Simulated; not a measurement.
# CH₄AlBO: one molecule under many settings

Aim: run CH₄AlBO under a spread of inputs, and see what each costs and gives.

Program: an electronic-structure code, Gaussian basis. Level of theory: the settings change from run to run. These are calculated values, not measurements.

1 further run of the same task is left out (it didn't finish).

### Step 1. The molecule

The geometry comes from an earlier relaxation with PBE0-D4 in a triple-zeta def2 set; it is a stationary point, not always the lowest conformer.

SMILES `[CH3][Al]1[BH][O]1`, 8 atoms, charge 0, spin multiplicity 1.

Atoms are counted from 1 here; the program's logs count them from 0.

Bond lengths: C1–Al2 1.943 Å, C1–H5 1.091 Å, C1–H6 1.094 Å, C1–H7 1.094 Å, Al2–B3 1.995 Å, Al2–O4 1.816 Å, B3–O4 1.331 Å, B3–H8 1.197 Å. Angles: Al2–C1–H5 113.1°, Al2–C1–H6 109.7°, Al2–C1–H7 109.7°, H5–C1–H6 108.4°, H5–C1–H7 108.4°, H6–C1–H7 107.4°, C1–Al2–B3 160.9°, C1–Al2–O4 120.4°, B3–Al2–O4 40.5°, Al2–B3–O4 62.5°, Al2–B3–H8 166.0°, O4–B3–H8 131.6°, Al2–O4–B3 77.0°.

### Step 2. LC-wPBE/def2-mTZVP

This run has high accuracy.

Input file in.yaml:

```yaml
crystal:
  periodic: [false, false, false]
  atoms:
    - {symbol: C, position_ang: [-0.851549, 1.280052, -0.430709]}
    - {symbol: Al, position_ang: [-0.025327, -0.472062, -0.276855]}
    - {symbol: B, position_ang: [1.119021, -1.965061, 0.388352]}
    - {symbol: O, position_ang: [1.186756, -0.803407, 1.033534]}
    - {symbol: H, position_ang: [-1.558424, 1.348049, -1.259097]}
    - {symbol: H, position_ang: [-1.381543, 1.520569, 0.496055]}
    - {symbol: H, position_ang: [-0.078287, 2.041239, -0.573149]}
    - {symbol: H, position_ang: [1.681352, -3.006477, 0.565970]}
basis:
  gaussian: {orbitals: def2-mTZVP}
hamiltonian: {xc: {name: LC-wPBE}}
accuracy: high
output: {forces: true}
```

On the command line:

```console
$ dft run in.yaml --threads 2 --pin off --events-out ev --progress --plain --max-ram 4352MiB
```

What it wrote:

```text
Functional definition: LC-wPBE
  name "LC-wPBE"
  cite "Vydrov & Scuseria, J. Chem. Phys. 125, 234109 (2006) doi:10.1063/1.2409292"
  cite "Heyd & Scuseria, J. Chem. Phys. 120, 7274 (2004) doi:10.1063/1.1668634"
  cite "Ernzerhof & Perdew, J. Chem. Phys. 109, 3313 (1998) doi:10.1063/1.476928"
  cite "Perdew, Burke & Ernzerhof, Phys. Rev. Lett. 77, 3865 (1996) doi:10.1103/PhysRevLett.77.3865"
  parent pbe
  parameter omega = 0.4/bohr
  exchange = pbe_x_sr(omega) + exact_x_lr(omega)
  correlation = pbe_c
1968 factors; integrals over basis functions are off by at most 3.6e-9 eV
579 factors; integrals over basis functions are off by at most 1.9e-9 eV
mean field evaluation 1: about -10411.4292 eV, gradient 6.5e1 eV
mean field evaluation 2: about -10407.0838 eV, gradient 8.4e1 eV
mean field evaluation 4: about -10419.3776 eV, gradient 3.0e0 eV
mean field evaluation 8: about -10419.4029 eV, gradient 1.8e-1 eV
mean field evaluation 16: about -10419.4032 eV, gradient 8.9e-5 eV
mean field -10419.40319589 eV, -382.9060049237 hartree, gradient 2.1e-8 eV, S^2 0.000000; 0 other end points of the search recorded, 0 dependent functions left out
the calculation of the forces begins
reference -10419.40319589 eV, -382.9060049237 hartree; 18, 18 occupied and 78, 78 virtual orbitals, 1968 factors
Total energy: -10419.40319589 eV, -382.9060049237 hartree
Atom 0 at    -0.851549     1.280052    -0.430709 Å, force     0.048548    -0.172826    -0.024489 eV/Å
Atom 1 at    -0.025327    -0.472062    -0.276855 Å, force     0.160219    -0.070378     0.159903 eV/Å
Atom 2 at     1.119021    -1.965061     0.388352 Å, force    -0.182281    -0.004058    -0.223231 eV/Å
Atom 3 at     1.186756    -0.803407     1.033534 Å, force     0.054607     0.084302     0.107164 eV/Å
Atom 4 at    -1.558424     1.348049    -1.259097 Å, force     0.018454     0.070509     0.056779 eV/Å
Atom 5 at    -1.381543     1.520569     0.496055 Å, force     0.027179     0.026374    -0.094211 eV/Å
Atom 6 at    -0.078287     2.041239    -0.573149 Å, force    -0.098368    -0.024016     0.008694 eV/Å
Atom 7 at     1.681352    -3.006477     0.565970 Å, force    -0.028356     0.090093     0.009391 eV/Å
Dipole moment:    -0.322309     0.252150    -0.268865 e Å
```

Run time: 6 s. Hardware: 2 threads of Arm Neoverse V1, shared host.

Largest force 0.288 eV/Å, dipole 2.35 D.

### Step 3. PBE0-DH/cc-pVTZ

Options: density fitting with cc-pVTZ-jkfit.

Edit in.yaml of step 2 so:

```diff
@@ -12,5 +12,3 @@
 basis:
-  gaussian: {orbitals: def2-mTZVP}
-hamiltonian: {xc: {name: LC-wPBE}}
-accuracy: high
-output: {forces: true}
+  gaussian: {orbitals: cc-pVTZ, fitting: {mean_field: cc-pVTZ-jkfit}}
+hamiltonian: {xc: {name: PBE0-DH}}
```

The command is unchanged.

What it wrote:

```text
Functional definition: PBE0-DH
  name "PBE0-DH"
  cite "Brémond & Adamo, J. Chem. Phys. 135, 024106 (2011) doi:10.1063/1.3604569"
  cite "Perdew, Burke & Ernzerhof, Phys. Rev. Lett. 77, 3865 (1996) doi:10.1103/PhysRevLett.77.3865"
  parameter a = 1/2
  parameter c = 1/8
  exchange = (1 - a)*pbe_x + a*exact_x
  correlation = (1 - c)*pbe_c + c*(mp2_os + mp2_ss)
478 factors; integrals over basis functions are off by at most 7.0e-1 eV
mean field evaluation 1: about -10406.5359 eV, gradient 6.1e1 eV
mean field evaluation 2: about -10406.5356 eV, gradient 6.1e1 eV
mean field evaluation 4: about -10413.6357 eV, gradient 1.4e1 eV
mean field evaluation 8: about -10414.0069 eV, gradient 3.2e-2 eV
mean field evaluation 16: about -10414.0072 eV, gradient 4.7e-6 eV
mean field -10414.00717611 eV, -382.7077048543 hartree, gradient 4.7e-6 eV, S^2 0.000000; 0 other end points of the search recorded, 0 dependent functions left out
8 core orbitals not correlated: weight in the atoms' cores, before any rotation towards them, 1.000 or more for the frozen orbitals, at most 0.000 for the correlated occupied ones
reference -10414.00719653 eV, -382.7077056050 hartree; 10, 10 occupied and 162, 162 virtual orbitals, 478 factors
second order -19.66971347 eV of doubles, -0.00000000 eV of singles
Total energy: -10416.46591072 eV, -382.7980616847 hartree
```

It took 3 s on 2 threads of Arm Neoverse V1, shared host.

### Step 4. r2SCAN/def2-TZVPP

Options: unrestricted orbitals, D3(BJ) with three-body dispersion.

Edit in.yaml of step 3 so:

```diff
@@ -12,3 +12,5 @@
 basis:
-  gaussian: {orbitals: cc-pVTZ, fitting: {mean_field: cc-pVTZ-jkfit}}
-hamiltonian: {xc: {name: PBE0-DH}}
+  gaussian: {orbitals: def2-TZVPP}
+magnetization: {spin_polarized: true, initial_magnetization: 0}
+hamiltonian: {xc: {name: r2SCAN}, dispersion: d3bjatm}
+output: {forces: true}
```

Launched as before.

What it wrote:

```text
Functional definition: r2SCAN
  name "r2SCAN"
  cite "Furness, Kaplan, Ning, Perdew & Sun, J. Phys. Chem. Lett. 11, 8208 (2020) doi:10.1021/acs.jpclett.0c02405"
  cite "Furness, Kaplan, Ning, Perdew & Sun, J. Phys. Chem. Lett. 11, 9248 (2020) doi:10.1021/acs.jpclett.0c03077"
  parent r2scan
  parameter k0 = 0.174
  parameter k1 = 0.065
  parameter a1 = 4.9479
  exchange = r2scan_x(k0 = k0, k1 = k1, a1 = a1)
  correlation = r2scan_c
1005 factors; their error is unknown
mean field evaluation 1: about -10407.3277 eV, gradient 5.9e1 eV
mean field evaluation 2: about -10342.2801 eV, gradient 1.2e2 eV
mean field evaluation 4: about -10421.5931 eV, gradient 1.0e1 eV
mean field evaluation 8: about -10422.0196 eV, gradient 9.4e-2 eV
mean field evaluation 16: about -10422.0072 eV, gradient 2.9e-5 eV
mean field -10422.00724742 eV, -383.0017020526 hartree, gradient 2.9e-5 eV, S^2 0.000000; 2 other end points of the search recorded, 0 dependent functions left out
the calculation of the forces begins
reference -10422.00726335 eV, -383.0017026380 hartree; 18, 18 occupied and 173, 173 virtual orbitals, 1005 factors
Total energy: -10422.03951707 eV, -383.0028879403 hartree
Atom 0 at    -0.851549     1.280052    -0.430709 Å, force     0.002756    -0.002301     0.002067 eV/Å
Atom 1 at    -0.025327    -0.472062    -0.276855 Å, force    -0.086229     0.026638    -0.091972 eV/Å
Atom 2 at     1.119021    -1.965061     0.388352 Å, force     0.038460    -0.237693    -0.068595 eV/Å
Atom 3 at     1.186756    -0.803407     1.033534 Å, force     0.043045     0.156356     0.128056 eV/Å
Atom 4 at    -1.558424     1.348049    -1.259097 Å, force     0.018108     0.019294     0.031544 eV/Å
Atom 5 at    -1.381543     1.520569     0.496055 Å, force     0.006100     0.012546    -0.019692 eV/Å
Atom 6 at    -0.078287     2.041239    -0.573149 Å, force    -0.023744     0.000563     0.004710 eV/Å
Atom 7 at     1.681352    -3.006477     0.565970 Å, force     0.001504     0.024597     0.013881 eV/Å
Dipole moment:    -0.267918     0.258123    -0.199996 e Å
```

It took 9 s on 2 threads of Arm Neoverse V1, shared host.

Largest force 0.250 eV/Å, dipole 2.03 D, ⟨S²⟩ 0.000.

### Step 5. B97M-V/6-31G*

Options: multiplicity 3, restricted open-shell orbitals.

Edit in.yaml of step 4 so:

```diff
@@ -12,5 +12,5 @@
 basis:
-  gaussian: {orbitals: def2-TZVPP}
-magnetization: {spin_polarized: true, initial_magnetization: 0}
-hamiltonian: {xc: {name: r2SCAN}, dispersion: d3bjatm}
+  gaussian: {orbitals: "6-31G*"}
+magnetization: {spin_polarized: false, initial_magnetization: 2}
+hamiltonian: {xc: {name: B97M-V}}
 output: {forces: true}
```

Launched as before.

What it wrote:

```text
Functional definition: B97M-V
  name "B97M-V"
  cite "Mardirossian & Head-Gordon, J. Chem. Phys. 142, 074111 (2015) doi:10.1063/1.4907719"
  cite "Becke, J. Chem. Phys. 107, 8554 (1997) doi:10.1063/1.475007"
  cite "Vydrov & Van Voorhis, J. Chem. Phys. 133, 244103 (2010) doi:10.1063/1.3521275"
  # Of w^i u^j: cxij and so on, Table III.
  parameter cx00 = 1.000
  parameter cx01 = 1.308
  parameter cx02 = 1.901
  parameter cx10 = 0.416
  parameter cx11 = 3.070
  parameter css00 = 1.000
  parameter css02 = -1.855
  parameter css10 = -5.668
  parameter css32 = -20.497
  parameter css42 = -20.364
  parameter cos00 = 1.000
  parameter cos01 = 1.573
  parameter cos03 = -6.298
  parameter cos10 = 2.535
  parameter cos32 = -6.427
  parameter b = 6.0
  parameter c = 0.01
  gx(w, u) = cx00 + cx01*u + cx02*u^2 + (cx10 + cx11*u)*w
  gss(w, u) = css00 + css02*u^2 + css10*w + (css32*w^3 + css42*w^4)*u^2
  gos(w, u) = cos00 + cos01*u + cos03*u^3 + cos10*w + cos32*w^3*u^2
  exchange = spin_sum(e_x_unif_s*gx(b97_w, b97_u_x))
  correlation = spin_sum(e_c_pw_mod_same_spin*gss(b97_w, b97_u_same))
      + integral(e_c_pw_mod_opposite_spin*gos(b97_w_opposite, b97_u_opposite)) + vv10(b, c)
823 factors; their error is unknown
mean field evaluation 1: about -10407.7565 eV, gradient 6.4e1 eV
mean field evaluation 2: about -10342.1007 eV, gradient 1.5e2 eV
mean field evaluation 4: about -10417.9124 eV, gradient 8.6e0 eV
mean field evaluation 8: about -10418.1450 eV, gradient 1.0e-1 eV
mean field evaluation 16: about -10418.1007 eV, gradient 2.7e-4 eV
mean field evaluation 32: about -10418.0816 eV, gradient 1.9e0 eV
mean field evaluation 64: about -10404.5782 eV, gradient 5.0e1 eV
mean field -10418.10065276 eV, -382.8581373467 hartree, gradient 1.2e-5 eV, S^2 2.000000; 5 other end points of the search recorded, 0 dependent functions left out
the calculation of the forces begins
reference -10418.10071428 eV, -382.8581396075 hartree; 19, 17 occupied and 53, 55 virtual orbitals, 823 factors
Total energy: -10418.10071428 eV, -382.8581396075 hartree
Atom 0 at    -0.851549     1.280052    -0.430709 Å, force    -0.192042     0.124955    -0.171385 eV/Å
Atom 1 at    -0.025327    -0.472062    -0.276855 Å, force    -0.788429     0.865178    -0.536094 eV/Å
Atom 2 at     1.119021    -1.965061     0.388352 Å, force     1.132603    -0.364625     1.195114 eV/Å
Atom 3 at     1.186756    -0.803407     1.033534 Å, force     0.250411    -0.364996     0.128097 eV/Å
Atom 4 at    -1.558424     1.348049    -1.259097 Å, force    -0.004403     0.093960     0.040029 eV/Å
Atom 5 at    -1.381543     1.520569     0.496055 Å, force    -0.008627    -0.090100    -0.071397 eV/Å
Atom 6 at    -0.078287     2.041239    -0.573149 Å, force    -0.023347    -0.096420    -0.059344 eV/Å
Atom 7 at     1.681352    -3.006477     0.565970 Å, force    -0.366166    -0.167952    -0.525020 eV/Å
Dipole moment:    -0.236286     0.063955    -0.256019 e Å
```

Run time: 16 s. Hardware: 2 threads of Arm Neoverse V1, shared host.

Largest force 1.686 eV/Å, dipole 1.70 D.

### Step 6. SVWN5/6-31++G**

Options: coordinates scaled by 0.92.

Input file in.yaml:

```yaml
crystal:
  periodic: [false, false, false]
  atoms:
    - {symbol: C, position_ang: [-0.783425, 1.177648, -0.396252]}
    - {symbol: Al, position_ang: [-0.023300, -0.434297, -0.254707]}
    - {symbol: B, position_ang: [1.029499, -1.807856, 0.357284]}
    - {symbol: O, position_ang: [1.091816, -0.739135, 0.950851]}
    - {symbol: H, position_ang: [-1.433750, 1.240205, -1.158369]}
    - {symbol: H, position_ang: [-1.271019, 1.398924, 0.456370]}
    - {symbol: H, position_ang: [-0.072024, 1.877940, -0.527297]}
    - {symbol: H, position_ang: [1.546844, -2.765959, 0.520693]}
basis:
  gaussian: {orbitals: "6-31++G**"}
hamiltonian: {xc: {name: SVWN5}}
output: {forces: true}
```

Same command.

What it wrote:

```text
Functional definition: SVWN5
  name "SVWN5"
  cite "Dirac, Proc. Camb. Phil. Soc. 26, 376 (1930) doi:10.1017/S0305004100016108"
  cite "Slater, Phys. Rev. 81, 385 (1951) doi:10.1103/PhysRev.81.385"
  cite "Vosko, Wilk & Nusair, Can. J. Phys. 58, 1200 (1980) doi:10.1139/p80-159"
  exchange = slater_x
  correlation = vwn5_c
994 factors; their error is unknown
mean field evaluation 1: about -10337.6967 eV, gradient 9.9e1 eV
mean field evaluation 2: about -10249.1305 eV, gradient 2.0e2 eV
mean field evaluation 4: about -10359.0262 eV, gradient 2.3e1 eV
mean field evaluation 8: about -10360.0430 eV, gradient 1.4e-1 eV
mean field evaluation 16: about -10359.9761 eV, gradient 2.1e-4 eV
mean field -10359.97606944 eV, -380.7220983080 hartree, gradient 1.2e-5 eV, S^2 0.000000; 0 other end points of the search recorded, 0 dependent functions left out
the calculation of the forces begins
reference -10359.97613663 eV, -380.7221007771 hartree; 18, 18 occupied and 86, 86 virtual orbitals, 994 factors
Total energy: -10359.97613663 eV, -380.7221007771 hartree
Atom 0 at    -0.783425     1.177648    -0.396252 Å, force     0.500247    -1.313869    -0.030985 eV/Å
Atom 1 at    -0.023300    -0.434297    -0.254707 Å, force    -2.560732    -0.174092    -3.191874 eV/Å
Atom 2 at     1.029499    -1.807856     0.357284 Å, force    -0.360975    -5.413296    -3.061307 eV/Å
Atom 3 at     1.091816    -0.739135     0.950851 Å, force     2.674352     5.549683     5.935231 eV/Å
Atom 4 at    -1.433750     1.240205    -1.158369 Å, force    -2.751687     0.280611    -3.216672 eV/Å
Atom 5 at    -1.271019     1.398924     0.456370 Å, force    -2.031376     0.941179     3.564082 eV/Å
Atom 6 at    -0.072024     1.877940    -0.527297 Å, force     2.965979     2.937630    -0.535817 eV/Å
Atom 7 at     1.546844    -2.765959     0.520693 Å, force     1.564192    -2.807847     0.537342 eV/Å
Dipole moment:    -0.235557     0.318448    -0.131478 e Å
```

It took 1.2 s on 2 threads of Arm Neoverse V1, shared host.

Largest force 8.554 eV/Å, dipole 2.00 D.

[end of part 1 of 2]
